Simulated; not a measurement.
# Pr²⁺ in [Xe] 4f3: an all-electron calculation

Wanted: eigenvalues, radial structure and energy terms of the praseodymium ion Pr2+.

The numbers are computed with a radial shooting solver on a logarithmic mesh, Libxc functionals (scalar-relativistic Kohn-Sham, PBEsol, spin-polarised, spherical densities, finite nucleus; open shells are filled with parallel spins first), except any that are marked as measured or tabulated.

### Step 1. What is computed

* element: praseodymium (Z = 59)
* charge: +2
* electrons: 57
* configuration: [Xe] 4f3
* nuclear rms radius: 4.8919 fm

Outer shells as boxes (Hund's rule):

Pr²⁺
```
[Xe] core
4f [↑ ][↑ ][↑ ][  ][  ][  ][  ]
```

### Step 2. Self-consistent calculation

The run's settings:

```text
Z 59
configuration [Xe] 4f3 6s0 5d0 6p0 5f0
relativity scalar-relativistic
functional pbe_sol,pbe_sol
spin polarised
nucleus finite rms 4.8919 fm
c 137.035999084
```

Q: Predict the outcome of this run.

As calculated:

```
                        quantity                     value
                    total energy        -9232.8801 hartree
exchange-correlation share of it                    2.30 %
                            −T/E                    1.0619
          highest occupied level         4f up, -14.557 eV
    most extended occupied level  5p down, <r> = 1.76 bohr
 radius at density 0.001 e/bohr³                 3.63 bohr
    maxima of the radial density                         4
         ionisation energy, NIST          21.624 (exp.) eV
```

What this shows: 5 principal shells are occupied and 4 maxima appear in the radial density; where shells overlap, one shows as a shoulder or not at all. Relativity lifts −T/E to 1.062. The top level binds by 14.557 eV, 67 % of the NIST ionisation energy of 21.624 eV; the potential of a semilocal functional falls off too fast, so its top eigenvalue is too shallow. Open shells are spherical and high-spin; term and fine-structure splittings are not resolved. Spin-orbit splitting is averaged out at the scalar-relativistic level.

**Sources of the measured values.**

From NIST: ionisation energy of Pr²⁺ 21.6237 ± 0.0025 eV.

The run behind this took 0.35 s (wall time) on one thread (processor not recorded).
